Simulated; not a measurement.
# BPd3: from a guess to a relaxed structure

Where does this trial cell of BPd3 go when cell and atoms are let free?

Program: an electronic-structure code. Level of theory: DFT PBE, scalar-relativistic, plane waves, PAW. These are calculated values, not measurements.

1 further run of the same task is left out (it didn't finish).

## (1) The structure to begin with

Symmetry: Fm-3m, No. 225, cubic system. Conventional cell: a = 6.040 Å, b = 6.040 Å, c = 6.040 Å, α = 90.00°, β = 90.00°, γ = 90.00°. B (site symmetry m-3m) has 8 Pd at 2.62 Å as nearest neighbours. Pd (site symmetry -43m) is surrounded by 4 B at 2.62 Å and 4 Pd at 2.62 Å. Pd (site symmetry m-3m) is surrounded by 8 Pd at 2.62 Å.

Structure file:

```cif
data_structure
_symmetry_space_group_name_H-M 'P 1'
_symmetry_Int_Tables_number 1
_cell_length_a 4.2711
_cell_length_b 4.2711
_cell_length_c 4.2711
_cell_angle_alpha 60.000
_cell_angle_beta 60.000
_cell_angle_gamma 60.000
_cell_volume 55.09
loop_
_atom_site_label
_atom_site_type_symbol
_atom_site_fract_x
_atom_site_fract_y
_atom_site_fract_z
_atom_site_occupancy
B1 B 0.00000 0.00000 0.00000 1
Pd1 Pd 0.75000 0.75000 0.75000 1
Pd2 Pd 0.25000 0.25000 0.25000 1
Pd3 Pd 0.50000 0.50000 0.50000 1
```

A structure generator made this guess: species swapped into a database cell of Fe3Ni (Fm-3m, No. 225), with Pd on the Fe sites and B on the Ni sites. Its size is a rough estimate.

## (2) The guess as it stands, on a coarse mesh

Contents of input.yaml:

```yaml
crystal:
  lattice:
    - [0.0, 3.02013123, 3.02013123]
    - [3.02013123, 0.0, 3.02013123]
    - [3.02013123, 3.02013123, 0.0]
  atoms:
    - { symbol: B, position: [0.0, 0.0, 0.0] }
    - { symbol: Pd, position: [0.75, 0.75, 0.75] }
    - { symbol: Pd, position: [0.25, 0.25, 0.25] }
    - { symbol: Pd, position: [0.5, 0.5, 0.5] }
basis:
  ecutwfc: 420
kpoints:
  mp_grid: { grid: [6, 6, 6] }
hamiltonian:
  xc: pbe
scf:
  occupations: { method: gaussian, width: 0.1 }
  lower_state_search: "off"
output:
  forces: true
  stress: true
  eigenvalues: true
```

On the command line:

```console
$ dft run input.yaml --threads 1 --pin off --max-ram 2560MiB --backend cpu --events-out ev --progress --plain --runs-dir out
```

The log of the run:

```text
Warning: RAYON_NUM_THREADS=1 ignored (pool sized by the plan → 1); use --threads N
Engine: dft, x86_64-unknown-linux-gnu
Pseudopotentials: kind: paw
Pseudopotential: B, paw, valence charge 3, recommended cutoff 420 eV (normal), B.paw
Pseudopotential: Pd, paw, valence charge 18, recommended cutoff 420 eV (normal), Pd.paw
Functional definition: PBE
  parameter kappa = 0.804
  parameter beta = 0.06672455060314922
  exchange = pbe_x(kappa = kappa, mu = beta*pi^2/3)
  correlation = pbe_c(beta = beta)
Crystal: 4 atoms, lattice volume = 55.094 Å³
Basis set: ecut = 420 eV, 1067 PW (Γ), exchange–correlation on 60×60×60 points (8 copies of the dense FFT grid, shifted against one another)
Bands: 35, of which v1, the nominal top of the filled ones, is band 29 counted from 1 (28 counted from 0)
Symmetry: 48 space group operations
Space group: Fm-3m (ITA 225), of the structure as read, at distance tolerance 3.8e-5 Å
k-points: 16 of 216
Non-local potential: B, projectors of the file, l = 0: 2, l = 1: 2, l = 2: 1
Non-local potential: Pd, projectors of the file, l = 0: 2, l = 1: 2, l = 2: 2, l = 3: 1
PAW form: soft (Blöchl's): semilocal exchange-correlation on the pseudo side does not see the compensation charge
PAW one-centre angular grid: B, 110 points (default); XC on 64 Gauss nodes
PAW one-centre angular grid: Pd, 590 points (default); XC on 64 Gauss nodes
Initial density: superposition of atomic densities (neutral atoms: chi_scale 0, normalization atom), corrected by the library's trained network
Initial wavefunctions: pseudopotential atomic-orbital guess
Functional: x = pbe(κ = 0.804, μ = 0.2195149727645171), c = pbe(β = 0.06672455060314922)
SCF iter   1: F=—  HF=-21072.807041 eV  |F-HF|=—  |Δ(HF+E_count)|=         —  Δρ=8.12e-3  dr2=6.61e-2  ethr=1.77e-3  ⟨swp⟩=5.3  Hψ=2137  notcnv=0
preconditioner: auto → none  [insulator: Δε(μ)=0.117 eV  Ē_g=7.463 eV  σ=0.100 eV  W_gap=0.50  n_scr=14 (ndim 8)  ℏωp=28.7 eV  f_vac=0.000  D(μ)=2.50/eV (n_scr^D=14)  ε∞_Penn≈15.8]
SCF iter   2: F=—  HF=-21072.800038 eV  |F-HF|=—  |Δ(HF+E_count)|=   7.00e-3  Δρ=2.36e-3  dr2=6.39e-3  ethr=1.16e-4  ⟨swp⟩=1.0  Hψ=688  notcnv=0
SCF iter   3: F=—  HF=-21072.799244 eV  |F-HF|=—  |Δ(HF+E_count)|=   7.94e-4  Δρ=6.52e-4  dr2=2.09e-4  ethr=1.12e-5  ⟨swp⟩=1.2  Hψ=534  notcnv=0
SCF iter   4: F=—  HF=-21072.799235 eV  |F-HF|=—  |Δ(HF+E_count)|=   8.95e-6  Δρ=1.90e-4  dr2=5.36e-6  ethr=3.67e-7  ⟨swp⟩=2.1  Hψ=665  notcnv=0
SCF iter   5: F=—  HF=-21072.799235 eV  |F-HF|=—  |Δ(HF+E_count)|=   4.27e-7  Δρ=3.18e-5  dr2=4.30e-7  ethr=9.40e-9  ⟨swp⟩=2.0  Hψ=899  notcnv=0
SCF iter   6: F=-21072.799235 eV  HF=-21072.799235 eV  |F-HF|=4.55e-10  |Δ(HF+E_count)|=   9.58e-8  Δρ=4.97e-6  dr2=6.07e-9  ethr=1.75e-10  ⟨swp⟩=6.8  Hψ=2050  notcnv=0
SCF 1 converged in 6 iterations: F = -21072.799235 eV  dr2 = 6.07e-9
SCF converged after 6 iterations
Free energy (F): -21072.799235 eV
Harris-Foulkes:  -21072.799235 eV  (|F-HF|=4.55e-10)
Internal energy: -21072.786599 eV  (E = F + TS)
E sigma→0 (E₀):  -21072.792917 eV
Entropy (-TS):   -0.012636 eV (-3.159 meV/atom)
Fermi energy:    17.287009 eV
--- Per-component energies (eV) ---
  E_band       = -519.375189
  E_kinetic    = 1579.363468
  E_local      = -6224.690123  (includes V_loc(G=0)·N_el)
  E_nonlocal   = 664.820275
  E_hartree    = 2560.847874
  E_xc         = -534.739934
  E_vxc        = -668.648276  (∫ρ·V_xc dr)
  E_paw        = -11329.907795  (= ΣΔE_a)
  E_vpaw       = -991.911987  (= ΣTr[D̂ρ^β])
  E_aug_tail   = 0.000625  (compensation charges beyond the density's cutoff)
  E_ewald      = -7788.480990
  E_smearing   = -0.012636  (= −TS)
  E_closure    = -0.000000  (closes the sum)
  Σ components = -21072.799235   (vs F -21072.799235, Δ=0.00e0)
--- Forces (eV/Å), atoms counted from 1 ---
  atom   1  B     -0.00000000     0.00000000     0.00000000
  atom   2  Pd     0.00000000    -0.00000000    -0.00000000
  atom   3  Pd    -0.00000000     0.00000000     0.00000000
  atom   4  Pd     0.00000000    -0.00000000     0.00000000
  max |Σ_I F_I| component: 3.70e-17 eV/Å
--- Stress (GPa, compression-positive) ---
       -5.037290      -0.000000       0.000000
        0.000000      -5.037290      -0.000000
        0.000000       0.000000      -5.037290
  P = ⅓ Tr σ = -5.0373 GPa (-50.373 kbar)
--- Band table (eV; the first three rows and the last of 16) ---
  k-point 0: bands = ["-67.1046", "-67.0849", "-66.5915", "-32.8580", "-32.8580", "-32.8580", "-32.8342", "-32.8342", "-32.8342", "-32.3245", "-32.3245", "-32.3245", "8.1854", "12.4037", "12.4037", "12.6655", "12.6655", "12.6655", "13.8627", "13.8627", "13.8627", "16.2709", "16.2709", "16.2709", "16.4343", "16.4343", "16.4925", "16.4925", "18.6578", "20.2401", "20.2401", "20.2401", "25.1728", "25.1728", "25.1728"]
  k-point 1: bands = ["-67.1027", "-67.0858", "-66.5924", "-32.8747", "-32.8643", "-32.8643", "-32.8310", "-32.8310", "-32.8137", "-32.3290", "-32.3215", "-32.3215", "8.5120", "12.3423", "12.3423", "12.4544", "12.9828", "12.9828", "13.8517", "13.8517", "14.0105", "15.5394", "15.8014", "15.8014", "16.4258", "16.4258", "16.6112", "16.6112", "18.8862", "20.3031", "20.3031", "20.4749", "23.1984", "24.8510", "24.8510"]
  k-point 2: bands = ["-67.0981", "-67.0886", "-66.5943", "-32.8739", "-32.8739", "-32.8734", "-32.8274", "-32.8274", "-32.8107", "-32.3350", "-32.3154", "-32.3154", "9.3300", "12.2376", "12.4863", "12.4863", "13.2641", "13.2641", "13.5351", "14.0324", "14.0324", "15.0806", "15.1157", "15.1157", "16.3235", "16.3235", "16.5898", "16.5898", "18.2091", "20.1836", "20.4054", "20.4054", "23.1097", "24.2173", "24.2173"]
  k-point 15: bands = ["-67.0935", "-67.0910", "-66.5966", "-32.9314", "-32.8964", "-32.8697", "-32.8264", "-32.7856", "-32.7823", "-32.3467", "-32.3142", "-32.3010", "9.9676", "12.1553", "12.3316", "13.0660", "13.4172", "13.5728", "14.0143", "14.0577", "14.3540", "14.8661", "15.3040", "15.5001", "15.8521", "16.1490", "16.5790", "16.6293", "17.1443", "17.2149", "17.2642", "22.2943", "24.3586", "24.6326", "24.7805"]
```

Wall time 5.3 s (1 thread of Intel Xeon at 2.50GHz (Skylake/Cascade Lake), shared host); peak memory 0.33 GiB.

The probe gives pressure -5.0 GPa, largest force 0.00 eV/Å, gap on this mesh none (metal). A cheap, loose relaxation comes first.

## (3) A loose first relaxation

input.yaml, as its differences from that of step 2:

```diff
@@ -23 +23,6 @@
   eigenvalues: true
+relax:
+  adjacent_minimum: "off"
+  f_tol: 0.04
+  max_steps: 70
+  cell: { stress_tol: 0.4 }
```

On the command line:

```console
$ dft run input.yaml --threads 1 --pin off --max-ram 2560MiB --backend cpu --events-out ev --progress --plain --runs-dir out
```

The log of the run:

```text
Warning: RAYON_NUM_THREADS=1 ignored (pool sized by the plan → 1); use --threads N
[... 9 set-up lines as earlier in the session ...]
Crystal: 4 atoms, lattice volume = 55.094 Å³
Basis set: ecut = 420 eV, 1067 PW (Γ), exchange–correlation on 60×60×60 points (8 copies of the dense FFT grid, shifted against one another)
Bands: 35, of which v1, the nominal top of the filled ones, is band 29 counted from 1 (28 counted from 0)
[... 2 set-up lines as earlier in the session ...]
k-points: 16 of 216
[... 8 set-up lines as earlier in the session ...]
SCF iter   1: F=—  HF=-21072.807041 eV  |F-HF|=—  |Δ(HF+E_count)|=         —  Δρ=8.12e-3  dr2=6.61e-2  ethr=1.77e-3  ⟨swp⟩=5.3  Hψ=2137  notcnv=0
preconditioner: auto → none  [insulator: Δε(μ)=0.117 eV  Ē_g=7.463 eV  σ=0.100 eV  W_gap=0.50  n_scr=14 (ndim 8)  ℏωp=28.7 eV  f_vac=0.000  D(μ)=2.50/eV (n_scr^D=14)  ε∞_Penn≈15.8]
SCF iter   2: F=—  HF=-21072.800038 eV  |F-HF|=—  |Δ(HF+E_count)|=   7.00e-3  Δρ=2.36e-3  dr2=6.39e-3  ethr=1.16e-4  ⟨swp⟩=1.0  Hψ=688  notcnv=0
SCF iter   3: F=—  HF=-21072.799244 eV  |F-HF|=—  |Δ(HF+E_count)|=   7.94e-4  Δρ=6.52e-4  dr2=2.09e-4  ethr=1.12e-5  ⟨swp⟩=1.2  Hψ=534  notcnv=0
SCF iter   4: F=—  HF=-21072.799235 eV  |F-HF|=—  |Δ(HF+E_count)|=   8.95e-6  Δρ=1.90e-4  dr2=5.36e-6  ethr=3.67e-7  ⟨swp⟩=2.1  Hψ=665  notcnv=0
SCF iter   5: F=—  HF=-21072.799235 eV  |F-HF|=—  |Δ(HF+E_count)|=   4.27e-7  Δρ=3.18e-5  dr2=4.30e-7  ethr=9.40e-9  ⟨swp⟩=2.0  Hψ=899  notcnv=0
SCF iter   6: F=-21072.799235 eV  HF=-21072.799235 eV  |F-HF|=4.55e-10  |Δ(HF+E_count)|=   9.58e-8  Δρ=4.97e-6  dr2=6.07e-9  ethr=1.75e-10  ⟨swp⟩=6.8  Hψ=2050  notcnv=0
SCF 1 converged in 6 iterations: F = -21072.799235 eV  dr2 = 6.07e-9
relax step   1: F+E_penalty+E_count = -21072.79923488 eV  Δ(F+E_penalty+E_count) = +0.000e0 eV  max|allowed force component| = 2.313e-17 eV/Å  Δτ_max = 0.0000 Å  P = -5.037 GPa  Ω = 55.094 Å³  (6 SCF iters, dr2 threshold 1.00e-7 eV, accepted)
Crystal: 4 atoms, lattice volume = 52.438 Å³
Basis set: ecut = 420 eV, 965 PW (Γ), exchange–correlation on 60×60×60 points (8 copies of the dense FFT grid, shifted against one another)
Initial density: handed on by an earlier stage of this run
Initial wavefunctions: those handed on with the density
iter 1 solved again at ethr=1.20e-4 eV; its pass at ethr=3.10e-3 eV (dr2=6.86e-2 eV) is discarded
SCF iter   1: F=—  HF=-21072.827066 eV  |F-HF|=—  |Δ(HF+E_count)|=         —  Δρ=8.50e-3  dr2=6.91e-2  ethr=1.20e-4  ⟨swp⟩=1.0  Hψ=2445  notcnv=0
preconditioner: auto → Kerker (q_TF=auto, 2.766 Å⁻¹)  [metal: Δε(μ)=0.066 eV  Ē_g=7.790 eV  σ=0.100 eV  W_gap=0.36  n_scr=14 (ndim 8)  ℏωp=29.5 eV  f_vac=0.000  D(μ)=2.53/eV (n_scr^D=14)]
SCF iter   2: F=—  HF=-21072.818059 eV  |F-HF|=—  |Δ(HF+E_count)|=   9.01e-3  Δρ=4.72e-3  dr2=2.29e-2  ethr=1.20e-4  ⟨swp⟩=1.0  Hψ=560  notcnv=0
SCF iter   3: F=—  HF=-21072.813402 eV  |F-HF|=—  |Δ(HF+E_count)|=   4.66e-3  Δρ=7.46e-4  dr2=4.97e-4  ethr=4.02e-5  ⟨swp⟩=1.2  Hψ=571  notcnv=0
SCF iter   4: F=—  HF=-21072.813327 eV  |F-HF|=—  |Δ(HF+E_count)|=   7.50e-5  Δρ=1.91e-4  dr2=1.06e-5  ethr=8.71e-7  ⟨swp⟩=1.7  Hψ=617  notcnv=0
SCF iter   5: F=—  HF=-21072.813316 eV  |F-HF|=—  |Δ(HF+E_count)|=   1.14e-5  Δρ=2.89e-5  dr2=2.69e-7  ethr=1.85e-8  ⟨swp⟩=2.2  Hψ=790  notcnv=0
SCF iter   6: F=-21072.813316 eV  HF=-21072.813316 eV  |F-HF|=2.83e-9  |Δ(HF+E_count)|=   3.62e-8  Δρ=4.69e-6  dr2=8.72e-9  ethr=4.72e-10  ⟨swp⟩=2.2  Hψ=1876  notcnv=0
SCF 2 converged in 6 iterations: F = -21072.813316 eV  dr2 = 8.72e-9
relax step   2: F+E_penalty+E_count = -21072.81331598 eV  Δ(F+E_penalty+E_count) = -1.408e-2 eV  max|allowed force component| = 2.591e-16 eV/Å  Δτ_max = 0.0000 Å  P = +3.993 GPa  Ω = 52.438 Å³  energy of the carried Pulay correction = +1.564e-3 eV  (6 SCF iters, dr2 threshold 4.00e-7 eV, accepted)
Crystal: 4 atoms, lattice volume = 53.581 Å³
iter 1 solved again at ethr=2.24e-5 eV; its pass at ethr=3.10e-3 eV (dr2=1.28e-2 eV) is discarded
SCF iter   1: F=—  HF=-21072.828477 eV  |F-HF|=—  |Δ(HF+E_count)|=         —  Δρ=3.73e-3  dr2=1.39e-2  ethr=2.24e-5  ⟨swp⟩=1.0  Hψ=2344  notcnv=0
preconditioner: auto → Kerker (q_TF=auto, 2.757 Å⁻¹)  [metal: Δε(μ)=0.055 eV  Ē_g=7.712 eV  σ=0.100 eV  W_gap=0.30  n_scr=14 (ndim 8)  ℏωp=29.1 eV  f_vac=0.000  D(μ)=2.48/eV (n_scr^D=14)]
SCF iter   2: F=—  HF=-21072.826660 eV  |F-HF|=—  |Δ(HF+E_count)|=   1.82e-3  Δρ=2.08e-3  dr2=4.64e-3  ethr=2.24e-5  ⟨swp⟩=1.0  Hψ=560  notcnv=0
SCF iter   3: F=—  HF=-21072.825709 eV  |F-HF|=—  |Δ(HF+E_count)|=   9.51e-4  Δρ=3.18e-4  dr2=8.80e-5  ethr=8.14e-6  ⟨swp⟩=1.2  Hψ=571  notcnv=0
SCF iter   4: F=—  HF=-21072.825696 eV  |F-HF|=—  |Δ(HF+E_count)|=   1.24e-5  Δρ=8.60e-5  dr2=2.18e-6  ethr=1.54e-7  ⟨swp⟩=1.8  Hψ=612  notcnv=0
iter 5 did not close the SCF: its close was put off for the readings that it lacked (scf_convergence_deferred on its scf_iter line)
SCF iter   5: F=-21072.825697 eV  HF=-21072.825697 eV  |F-HF|=2.71e-9  |Δ(HF+E_count)|=   3.24e-7  Δρ=1.32e-5  dr2=5.92e-8  ethr=3.82e-9  ⟨swp⟩=2.3  Hψ=814  notcnv=0
SCF iter   6: F=-21072.825697 eV  HF=-21072.825697 eV  |F-HF|=3.20e-10  |Δ(HF+E_count)|=   7.24e-9  Δρ=1.98e-6  dr2=1.49e-9  ethr=1.04e-10  ⟨swp⟩=2.0  Hψ=1639  notcnv=0
SCF 3 converged in 6 iterations: F = -21072.825697 eV  dr2 = 1.49e-9
relax step   3: F+E_penalty+E_count = -21072.82569669 eV  Δ(F+E_penalty+E_count) = -1.238e-2 eV  max|allowed force component| = 1.735e-16 eV/Å  Δτ_max = 0.0000 Å  P = -0.235 GPa  Ω = 53.581 Å³  energy of the carried Pulay correction = +8.820e-4 eV  (6 SCF iters, dr2 threshold 4.00e-7 eV, accepted)
Initial wavefunctions: pseudopotential atomic-orbital guess (no wavefunctions were taken with the density)
iter 1 solved again at ethr=4.82e-9 eV; its pass at ethr=3.10e-3 eV (dr2=2.75e-6 eV) is discarded
SCF iter   1: F=—  HF=-21072.824709 eV  |F-HF|=—  |Δ(HF+E_count)|=         —  Δρ=8.13e-5  dr2=6.47e-7  ethr=4.82e-9  ⟨swp⟩=3.8  Hψ=3688  notcnv=0
preconditioner: auto → Kerker (q_TF=auto, 2.757 Å⁻¹)  [metal: Δε(μ)=0.059 eV  Ē_g=7.683 eV  σ=0.100 eV  W_gap=0.32  n_scr=14 (ndim 8)  ℏωp=29.1 eV  f_vac=0.000  D(μ)=2.50/eV (n_scr^D=14)]
SCF iter   2: F=—  HF=-21072.824710 eV  |F-HF|=—  |Δ(HF+E_count)|=   1.04e-6  Δρ=4.14e-5  dr2=1.48e-7  ethr=1.13e-9  ⟨swp⟩=2.0  Hψ=887  notcnv=0
SCF iter   3: F=—  HF=-21072.824710 eV  |F-HF|=—  |Δ(HF+E_count)|=   1.55e-7  Δρ=7.82e-6  dr2=8.51e-9  ethr=2.59e-10  ⟨swp⟩=2.9  Hψ=1078  notcnv=0
iter 4 did not close the SCF: its close was put off for the readings that it lacked (scf_convergence_deferred on its scf_iter line)
SCF iter   4: F=-21072.824710 eV  HF=-21072.824710 eV  |F-HF|=1.46e-11  |Δ(HF+E_count)|=   6.52e-9  Δρ=5.87e-7  dr2=8.85e-11  ethr=1.49e-11  ⟨swp⟩=2.0  Hψ=747  notcnv=0
iter 5 did not close the SCF: its close was put off for the readings that it lacked (scf_convergence_deferred on its scf_iter line)
SCF iter   5: F=-21072.824710 eV  HF=-21072.824710 eV  |F-HF|=0.00e0  |Δ(HF+E_count)|=  2.91e-11  Δρ=1.27e-7  dr2=7.36e-12  ethr=1.00e-12  ⟨swp⟩=1.0  Hψ=560  notcnv=0
SCF iter   6: F=-21072.824710 eV  HF=-21072.824710 eV  |F-HF|=0.00e0  |Δ(HF+E_count)|=    0.00e0  Δρ=3.65e-8  dr2=4.86e-13  ethr=1.00e-12  ⟨swp⟩=1.0  Hψ=1184  notcnv=0
SCF 4 converged in 6 iterations: F = -21072.824710 eV  dr2 = 4.86e-13
relax step   4: F+E_penalty+E_count = -21072.82470973 eV  Δ(F+E_penalty+E_count) = +9.870e-4 eV  max|allowed force component| = 1.411e-16 eV/Å  Δτ_max = 0.0000 Å  P = -0.222 GPa  Ω = 53.581 Å³  stress off target by 2.22e-1 GPa  SCF on the basis re-selected at this cell (its energy is not comparable with the rows above)  (6 SCF iters)
basis re-selected at this cell: Δ(F+E_penalty+E_count) = +9.870e-4 eV, ΔP = +0.014 GPa vs the last step (what re-selecting the basis moved, of the pressure what is left beyond the Pulay correction that the steps carried, after the strain that the cell walked since its last selection, with what the two solves' SCF thresholds leave and, on support functions, any second-order correction that the steps lacked; it is no measure of the basis error at this ecutwfc). This SCF's stress stands 2.22e-1 GPa from its target on what of the cell is left free (relax.cell.stress_tol is 4.00e-1 GPa) and its largest allowed force component is 1.41e-16 eV/Å (relax.f_tol is 4.00e-2 eV/Å): within both
SCF converged after 6 iterations
Free energy (F): -21072.824710 eV
Harris-Foulkes:  -21072.824710 eV  (|F-HF|=0.00e0)
Internal energy: -21072.812186 eV  (E = F + TS)
E sigma→0 (E₀):  -21072.818448 eV
Entropy (-TS):   -0.012524 eV (-3.131 meV/atom)
Fermi energy:    17.952000 eV
--- Per-component energies (eV) ---
  E_band       = -487.270382
  E_kinetic    = 1581.965791
  E_local      = -6113.198742  (includes V_loc(G=0)·N_el)
  E_nonlocal   = 664.676877
  E_hartree    = 2520.772759
  E_xc         = -535.841661
  E_vxc        = -670.156262  (∫ρ·V_xc dr)
  E_paw        = -11330.034121  (= ΣΔE_a)
  E_vpaw       = -992.104137  (= ΣTr[D̂ρ^β])
  E_aug_tail   = 0.000557  (compensation charges beyond the density's cutoff)
  E_ewald      = -7861.153645
  E_smearing   = -0.012524  (= −TS)
  E_closure    = 0.000000  (closes the sum)
  Σ components = -21072.824710   (vs F -21072.824710, Δ=0.00e0)
--- Forces (eV/Å), atoms counted from 1 ---
  atom   1  B     -0.00000000     0.00000000     0.00000000
  atom   2  Pd     0.00000000     0.00000000     0.00000000
  atom   3  Pd     0.00000000    -0.00000000    -0.00000000
  atom   4  Pd     0.00000000    -0.00000000    -0.00000000
  max |Σ_I F_I| component: 3.70e-17 eV/Å
--- Stress (GPa, compression-positive) ---
       -0.221571       0.000000       0.000000
        0.000000      -0.221571       0.000000
        0.000000       0.000000      -0.221571
  P = ⅓ Tr σ = -0.2216 GPa (-2.216 kbar)
--- Band table (eV; the first three rows and the last of 16) ---
  k-point 0: bands = ["-66.5254", "-66.5022", "-65.9979", "-32.2837", "-32.2837", "-32.2837", "-32.2594", "-32.2594", "-32.2594", "-31.7307", "-31.7307", "-31.7307", "8.6332", "12.8546", "12.8546", "13.1422", "13.1422", "13.1422", "14.3863", "14.3863", "14.3863", "16.8978", "16.8978", "16.8978", "17.0786", "17.0786", "17.1276", "17.1276", "19.4338", "20.9467", "20.9467", "20.9467", "25.9620", "25.9620", "25.9620"]
  k-point 1: bands = ["-66.5231", "-66.5033", "-65.9991", "-32.3038", "-32.2919", "-32.2919", "-32.2548", "-32.2548", "-32.2348", "-31.7360", "-31.7271", "-31.7271", "8.9692", "12.7954", "12.7954", "12.9301", "13.4675", "13.4675", "14.3746", "14.3746", "14.5416", "16.1348", "16.4080", "16.4080", "17.0585", "17.0585", "17.2584", "17.2584", "19.6633", "21.0201", "21.0201", "21.2111", "23.9561", "25.6345", "25.6345"]
  k-point 2: bands = ["-66.5176", "-66.5065", "-66.0015", "-32.3039", "-32.3039", "-32.3028", "-32.2498", "-32.2498", "-32.2309", "-31.7428", "-31.7201", "-31.7201", "9.8095", "12.7259", "12.9460", "12.9460", "13.7598", "13.7598", "14.0474", "14.5626", "14.5626", "15.6606", "15.6898", "15.6898", "16.9530", "16.9530", "17.2298", "17.2298", "18.9100", "20.9565", "21.1384", "21.1384", "23.8955", "24.9958", "24.9958"]
  k-point 15: bands = ["-66.5121", "-66.5092", "-66.0043", "-32.3687", "-32.3294", "-32.2969", "-32.2498", "-32.2028", "-32.1990", "-31.7565", "-31.7187", "-31.7037", "10.4424", "12.6268", "12.7973", "13.5688", "13.9194", "14.0826", "14.5387", "14.5838", "14.8927", "15.4287", "15.8907", "16.1052", "16.4623", "16.7682", "17.1973", "17.2685", "17.7963", "17.8881", "17.9287", "23.1073", "25.2058", "25.4653", "25.6097"]
--- Relaxed structure (3 steps of the walk, 3 accepted, 1 SCFs on fresh bases) ---
  F+E_penalty+E_count = -21072.82470973 eV   max|allowed force component| = 1.411e-16 eV/Å   (the final SCF, on the basis selected at the relaxed cell)
  cell:  # Å, volume = 53.5805 Å³
    - [5.604909236185149e-34, 2.992211542118013, 2.992211542118013]
    - [2.992211542118013, -1.0190744065791179e-34, 2.992211542118013]
    - [2.992211542118013, 2.992211542118013, 2.038148813158236e-34]
  atoms:
    - { symbol: B, position: [4.08353663860067e-34, -5.062086676821142e-34, -2.4959357280554513e-34] }
    - { symbol: Pd, position: [0.7499999999999998, 0.7499999999999998, 0.7499999999999998] }
    - { symbol: Pd, position: [0.24999999999999997, 0.24999999999999997, 0.24999999999999997] }
    - { symbol: Pd, position: [0.49999999999999994, 0.49999999999999994, 0.49999999999999994] }
```

It took 22 s on 1 thread of Intel Xeon at 2.50GHz (Skylake/Cascade Lake), shared host; peak memory 0.35 GiB.

Relaxation path:

| step | E - E(step 1) (eV/cell) | largest force component (eV/Å) | pressure (GPa) | volume (Å³) |
| --- | --- | --- | --- | --- |
| 1 | 0.0000 | 0.0000 | -5.04 | 55.09 |
| 2 | -0.0141 | 0.0000 | 3.99 | 52.44 |
| 3 | -0.0265 | 0.0000 | -0.24 | 53.58 |
| 4 | -0.0255 | 0.0000 | -0.22 | 53.58 |

Step 1 is the start. Step 4 repeats the geometry before it on a plane-wave basis chosen anew for that cell, so its energy need not be comparable with the rows above.

Lengths and angles in the start's conventional setting:

|  | before | after | change |
| --- | --- | --- | --- |
| a (Å) | 6.040 | 5.984 | -0.9 % |
| b (Å) | 6.040 | 5.984 | -0.9 % |
| c (Å) | 6.040 | 5.984 | -0.9 % |
| volume (Å³/atom) | 13.77 | 13.40 | -2.7 % |
| shortest distance (Å) | 2.616 | 2.591 | -0.9 % |
| space group (0.01 Å) | Fm-3m | Fm-3m | same |

The run keeps the 48 symmetry operations of the start, so it could not have lowered the symmetry.

(Part 1 of 2 ends here.)
